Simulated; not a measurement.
**AsS+ (singlet): PBE, BLYP, r2SCAN, B97M-V, PBE0, B3LYP, wB97M-V, B2PLYP over vertical gaps between states, def2-QZVPP**

How well do these functionals follow the top wave-function level for AsS+ (singlet) over vertical gaps between states?

The runs use an electronic-structure code, Gaussian basis; def2-QZVPP, all electrons in the functionals, frozen cores in the correlation of double hybrids and RPA.

The runs, in order: PBE, BLYP, r2SCAN, B97M-V, PBE0, B3LYP, wB97M-V, B2PLYP, at charge 1, singlet; charge 1, triplet.

4 further runs of the same task are left out: 4 set aside as unsound or not needed.

**1. What is computed**

The geometry is a PBE0/def2-TZVP stationary point (not a proven minimum). No spin-orbit coupling is included. The filled d shell of As may be among the frozen orbitals whatever the setting's name suggests; the logs give the count.

2 atoms, charge 1, spin multiplicity 1.

Atoms are counted from 1 here; the program's logs count them from 0.

Bond lengths: S1–As2 1.936 Å.

No dispersion term is added; B97M-V, wB97M-V hold VV10 nonlocal correlation. B3LYP takes the VWN-RPA correlation.

The geometry shown and the zero of energy belong to the point charge 1, singlet. The yardstick, RCCSD(T), and other wave-function levels (R restricted, U unrestricted, valence and pair active spaces) come from earlier runs.

**2. PBE, charge 1, singlet**

Contents of in.yaml:

```yaml
crystal:
  periodic: [false, false, false]
  atoms:
    - {symbol: S, position_ang: [0.000000, 0.000000, 0.000000]}
    - {symbol: As, position_ang: [0.000000, 0.000000, 1.935600]}
basis:
  gaussian: {orbitals: "def2-QZVPP.json"}
total_charge: 1
magnetization: {spin_polarized: true, initial_magnetization: 0}
hamiltonian: {xc: {name: PBE}}
output: {orbitals: {seedname: orbitals}}
```

Started as:

```bash
> dft run in.yaml --threads 1 --pin off --events-out ev --progress --plain --max-ram 2393MiB
```

The log of the run:

```text
Functional definition: PBE
  name "PBE"
  cite "Perdew, Burke & Ernzerhof, Phys. Rev. Lett. 77, 3865 (1996) doi:10.1103/PhysRevLett.77.3865"
  parent pbe
  parameter kappa = 0.804
  parameter beta = 0.06672455060314922
  exchange = pbe_x(kappa = kappa, mu = beta*pi^2/3)
  correlation = pbe_c(beta = beta)
811 factors; their error is unknown
mean field evaluation 1: about -71649.9813 eV, gradient 3.8e1 eV
mean field evaluation 2: about -71591.2518 eV, gradient 9.4e1 eV
mean field evaluation 4: about -71656.4064 eV, gradient 1.2e1 eV
mean field evaluation 8: about -71657.0306 eV, gradient 1.4e-1 eV
mean field evaluation 16: about -71657.0246 eV, gradient 8.9e-6 eV
mean field -71657.02457015 eV, -2633.3470820774 hartree, gradient 8.8e-6 eV, S^2 0.000000; 0 other end points of the search recorded, 0 dependent functions left out
reference -71657.02460167 eV, -2633.3470832357 hartree; 24, 24 occupied and 135, 135 virtual orbitals, 811 factors
Total energy: -71657.02460167 eV, -2633.3470832357 hartree
```

It took 3.3 s on 1 thread of Arm Neoverse V2, shared host.

From the report: ⟨S²⟩ of the determinant 0.000 (pure singlet: 0.00).

**3. PBE, charge 1, triplet**

in.yaml, as its differences from that of step 2:

```diff
@@ -8,3 +8,3 @@
 total_charge: 1
-magnetization: {spin_polarized: true, initial_magnetization: 0}
+magnetization: {spin_polarized: true, initial_magnetization: 2}
 hamiltonian: {xc: {name: PBE}}
```

Same command.

The log of the run:

```text
Functional definition: PBE
  name "PBE"
  cite "Perdew, Burke & Ernzerhof, Phys. Rev. Lett. 77, 3865 (1996) doi:10.1103/PhysRevLett.77.3865"
  parent pbe
  parameter kappa = 0.804
  parameter beta = 0.06672455060314922
  exchange = pbe_x(kappa = kappa, mu = beta*pi^2/3)
  correlation = pbe_c(beta = beta)
811 factors; their error is unknown
mean field evaluation 1: about -71646.9931 eV, gradient 3.6e1 eV
mean field evaluation 2: about -71598.8364 eV, gradient 9.1e1 eV
mean field evaluation 4: about -71652.1881 eV, gradient 1.7e1 eV
mean field evaluation 8: about -71653.8326 eV, gradient 3.4e-1 eV
mean field evaluation 16: about -71653.8262 eV, gradient 2.4e-5 eV
mean field evaluation 32: about -71652.4186 eV, gradient 1.2e1 eV
mean field evaluation 64: about -71653.2102 eV, gradient 8.6e-1 eV
mean field -71653.82619238 eV, -2633.2295438622 hartree, gradient 2.3e-5 eV, S^2 2.006892; 10 other end points of the search recorded, 0 dependent functions left out
reference -71653.82622663 eV, -2633.2295451208 hartree; 25, 23 occupied and 134, 136 virtual orbitals, 811 factors
Total energy: -71653.82622663 eV, -2633.2295451208 hartree
```

Run time: 22 s. Hardware: 1 thread of Arm Neoverse V2, shared host; peak memory 0.34 GiB.

From the report: ⟨S²⟩ of the determinant 2.007 (pure triplet: 2.00).

From charge 1, singlet: +73.8 kcal/mol.

**4. BLYP, charge 1, singlet**

in.yaml, as its differences from that of step 3:

```diff
@@ -8,4 +8,3 @@
 total_charge: 1
-magnetization: {spin_polarized: true, initial_magnetization: 2}
-hamiltonian: {xc: {name: PBE}}
-output: {orbitals: {seedname: orbitals}}
+magnetization: {spin_polarized: true, initial_magnetization: 0}
+hamiltonian: {xc: {name: BLYP}}
```

Same command.

The log of the run:

```text
Functional definition: BLYP
  name "BLYP"
  cite "Becke, Phys. Rev. A 38, 3098 (1988) doi:10.1103/PhysRevA.38.3098"
  cite "Lee, Yang & Parr, Phys. Rev. B 37, 785 (1988) doi:10.1103/PhysRevB.37.785"
  parameter beta = 0.0042
  parameter a = 0.04918
  parameter b = 0.132
  parameter c = 0.2533
  parameter d = 0.349
  exchange = b88_x(beta = beta)
  correlation = lyp_c(a = a, b = b, c = c, d = d)
811 factors; their error is unknown
mean field evaluation 1: about -71664.8942 eV, gradient 3.9e1 eV
mean field evaluation 2: about -71603.4840 eV, gradient 9.7e1 eV
mean field evaluation 4: about -71671.5940 eV, gradient 1.4e1 eV
mean field evaluation 8: about -71672.4886 eV, gradient 1.9e-1 eV
mean field evaluation 16: about -71672.4826 eV, gradient 1.0e-5 eV
mean field -71672.48256978 eV, -2633.9151530857 hartree, gradient 9.8e-6 eV, S^2 0.000000; 0 other end points of the search recorded, 0 dependent functions left out
reference -71672.48281607 eV, -2633.9151621369 hartree; 24, 24 occupied and 135, 135 virtual orbitals, 811 factors
Total energy: -71672.48281607 eV, -2633.9151621369 hartree
```

Wall time 3.4 s (1 thread of Arm Neoverse V2, shared host).

From the report: ⟨S²⟩ of the determinant 0.000 (pure singlet: 0.00).

**5. BLYP, charge 1, triplet**

in.yaml, as its differences from that of step 4:

```diff
@@ -8,3 +8,3 @@
 total_charge: 1
-magnetization: {spin_polarized: true, initial_magnetization: 0}
+magnetization: {spin_polarized: true, initial_magnetization: 2}
 hamiltonian: {xc: {name: BLYP}}
```

Same command.

The log of the run, cut to the lines that bear on the results:

```text
Functional definition: BLYP
  name "BLYP"
  cite "Becke, Phys. Rev. A 38, 3098 (1988) doi:10.1103/PhysRevA.38.3098"
  cite "Lee, Yang & Parr, Phys. Rev. B 37, 785 (1988) doi:10.1103/PhysRevB.37.785"
[...]
811 factors; their error is unknown
[...]
mean field -71669.22550461 eV, -2633.7954581484 hartree, gradient 1.7e-5 eV, S^2 2.005232; 10 other end points of the search recorded, 0 dependent functions left out
reference -71669.22575358 eV, -2633.7954672982 hartree; 25, 23 occupied and 134, 136 virtual orbitals, 811 factors
Total energy: -71669.22575358 eV, -2633.7954672982 hartree
```

It took 23 s on 1 thread of Arm Neoverse V2, shared host; peak memory 0.34 GiB.

From the report: ⟨S²⟩ of the determinant 2.005 (pure triplet: 2.00).

From charge 1, singlet: +75.1 kcal/mol.

**6. r2SCAN, charge 1, singlet**

in.yaml, as its differences from that of step 5:

```diff
@@ -8,3 +8,3 @@
 total_charge: 1
-magnetization: {spin_polarized: true, initial_magnetization: 2}
-hamiltonian: {xc: {name: BLYP}}
+magnetization: {spin_polarized: true, initial_magnetization: 0}
+hamiltonian: {xc: {name: r2SCAN}}
```

The command is unchanged.

The log of the run:

```text
Functional definition: r2SCAN
  name "r2SCAN"
  cite "Furness, Kaplan, Ning, Perdew & Sun, J. Phys. Chem. Lett. 11, 8208 (2020) doi:10.1021/acs.jpclett.0c02405"
  cite "Furness, Kaplan, Ning, Perdew & Sun, J. Phys. Chem. Lett. 11, 9248 (2020) doi:10.1021/acs.jpclett.0c03077"
  parent r2scan
  parameter k0 = 0.174
  parameter k1 = 0.065
  parameter a1 = 4.9479
  exchange = r2scan_x(k0 = k0, k1 = k1, a1 = a1)
  correlation = r2scan_c
811 factors; their error is unknown
mean field evaluation 1: about -71663.6935 eV, gradient 3.4e1 eV
mean field evaluation 2: about -71614.7972 eV, gradient 8.6e1 eV
mean field evaluation 4: about -71669.2377 eV, gradient 6.8e0 eV
mean field evaluation 8: about -71669.4039 eV, gradient 1.5e-1 eV
mean field evaluation 16: about -71669.4039 eV, gradient 2.2e-5 eV
mean field -71669.40394038 eV, -2633.8020155424 hartree, gradient 2.2e-5 eV, S^2 0.000000; 1 other end points of the search recorded, 0 dependent functions left out
reference -71669.40395300 eV, -2633.8020160060 hartree; 24, 24 occupied and 135, 135 virtual orbitals, 811 factors
Total energy: -71669.40395300 eV, -2633.8020160060 hartree
```

It took 10 s on 1 thread of Arm Neoverse V2, shared host.

From the report: ⟨S²⟩ of the determinant 0.000 (pure singlet: 0.00).

**7. r2SCAN, charge 1, triplet**

in.yaml, as its differences from that of step 6:

```diff
@@ -8,3 +8,3 @@
 total_charge: 1
-magnetization: {spin_polarized: true, initial_magnetization: 0}
+magnetization: {spin_polarized: true, initial_magnetization: 2}
 hamiltonian: {xc: {name: r2SCAN}}
```

Same command.

The log of the run, cut to the lines that bear on the results:

```text
Functional definition: r2SCAN
  name "r2SCAN"
  cite "Furness, Kaplan, Ning, Perdew & Sun, J. Phys. Chem. Lett. 11, 8208 (2020) doi:10.1021/acs.jpclett.0c02405"
  cite "Furness, Kaplan, Ning, Perdew & Sun, J. Phys. Chem. Lett. 11, 9248 (2020) doi:10.1021/acs.jpclett.0c03077"
  parent r2scan
[...]
811 factors; their error is unknown
[...]
mean field -71666.41932539 eV, -2633.6923329642 hartree, gradient 4.0e-5 eV, S^2 2.015002; 10 other end points of the search recorded, 0 dependent functions left out
reference -71666.41933879 eV, -2633.6923334570 hartree; 25, 23 occupied and 134, 136 virtual orbitals, 811 factors
Total energy: -71666.41933879 eV, -2633.6923334570 hartree
```

It took 56 s on 1 thread of Arm Neoverse V2, shared host; peak memory 0.39 GiB.

From the report: ⟨S²⟩ of the determinant 2.015 (pure triplet: 2.00).

From charge 1, singlet: +68.8 kcal/mol.

**8. B97M-V, charge 1, singlet**

in.yaml, as its differences from that of step 7:

```diff
@@ -8,3 +8,3 @@
 total_charge: 1
-magnetization: {spin_polarized: true, initial_magnetization: 2}
-hamiltonian: {xc: {name: r2SCAN}}
+magnetization: {spin_polarized: true, initial_magnetization: 0}
+hamiltonian: {xc: {name: B97M-V}}
```

The command is unchanged.

The log of the run, cut to the lines that bear on the results:

```text
Functional definition: B97M-V
  name "B97M-V"
  cite "Mardirossian & Head-Gordon, J. Chem. Phys. 142, 074111 (2015) doi:10.1063/1.4907719"
  cite "Becke, J. Chem. Phys. 107, 8554 (1997) doi:10.1063/1.475007"
  cite "Vydrov & Van Voorhis, J. Chem. Phys. 133, 244103 (2010) doi:10.1063/1.3521275"
  # Of w^i u^j: cxij and so on, Table III.
[...]
  gx(w, u) = cx00 + cx01*u + cx02*u^2 + (cx10 + cx11*u)*w
  gss(w, u) = css00 + css02*u^2 + css10*w + (css32*w^3 + css42*w^4)*u^2
  gos(w, u) = cos00 + cos01*u + cos03*u^3 + cos10*w + cos32*w^3*u^2
[...]
      + integral(e_c_pw_mod_opposite_spin*gos(b97_w_opposite, b97_u_opposite)) + vv10(b, c)
811 factors; their error is unknown
[...]
mean field -71656.34672822 eV, -2633.3221718458 hartree, gradient 2.4e-5 eV, S^2 0.000000; 0 other end points of the search recorded, 0 dependent functions left out
reference -71656.34677527 eV, -2633.3221735747 hartree; 24, 24 occupied and 135, 135 virtual orbitals, 811 factors
Total energy: -71656.34677527 eV, -2633.3221735747 hartree
```

It took 12 s on 1 thread of Arm Neoverse V2, shared host; peak memory 0.26 GiB.

From the report: ⟨S²⟩ of the determinant 0.000 (pure singlet: 0.00).

**9. B97M-V, charge 1, triplet**

in.yaml, as its differences from that of step 8:

```diff
@@ -8,3 +8,3 @@
 total_charge: 1
-magnetization: {spin_polarized: true, initial_magnetization: 0}
+magnetization: {spin_polarized: true, initial_magnetization: 2}
 hamiltonian: {xc: {name: B97M-V}}
```

Launched as before.

The log of the run, cut to the lines that bear on the results:

```text
Functional definition: B97M-V
  name "B97M-V"
  cite "Mardirossian & Head-Gordon, J. Chem. Phys. 142, 074111 (2015) doi:10.1063/1.4907719"
  cite "Becke, J. Chem. Phys. 107, 8554 (1997) doi:10.1063/1.475007"
  cite "Vydrov & Van Voorhis, J. Chem. Phys. 133, 244103 (2010) doi:10.1063/1.3521275"
  # Of w^i u^j: cxij and so on, Table III.
[...]
  gx(w, u) = cx00 + cx01*u + cx02*u^2 + (cx10 + cx11*u)*w
  gss(w, u) = css00 + css02*u^2 + css10*w + (css32*w^3 + css42*w^4)*u^2
  gos(w, u) = cos00 + cos01*u + cos03*u^3 + cos10*w + cos32*w^3*u^2
[...]
      + integral(e_c_pw_mod_opposite_spin*gos(b97_w_opposite, b97_u_opposite)) + vv10(b, c)
811 factors; their error is unknown
[...]
mean field -71653.25520118 eV, -2633.2085603224 hartree, gradient 2.1e-5 eV, S^2 2.010078; 10 other end points of the search recorded, 0 dependent functions left out
reference -71653.25525098 eV, -2633.2085621529 hartree; 25, 23 occupied and 134, 136 virtual orbitals, 811 factors
Total energy: -71653.25525098 eV, -2633.2085621529 hartree
```

Run time: 83 s. Hardware: 1 thread of Arm Neoverse V2, shared host; peak memory 0.45 GiB.

From the report: ⟨S²⟩ of the determinant 2.010 (pure triplet: 2.00).

From charge 1, singlet: +71.3 kcal/mol.

[end of part 1 of 2]
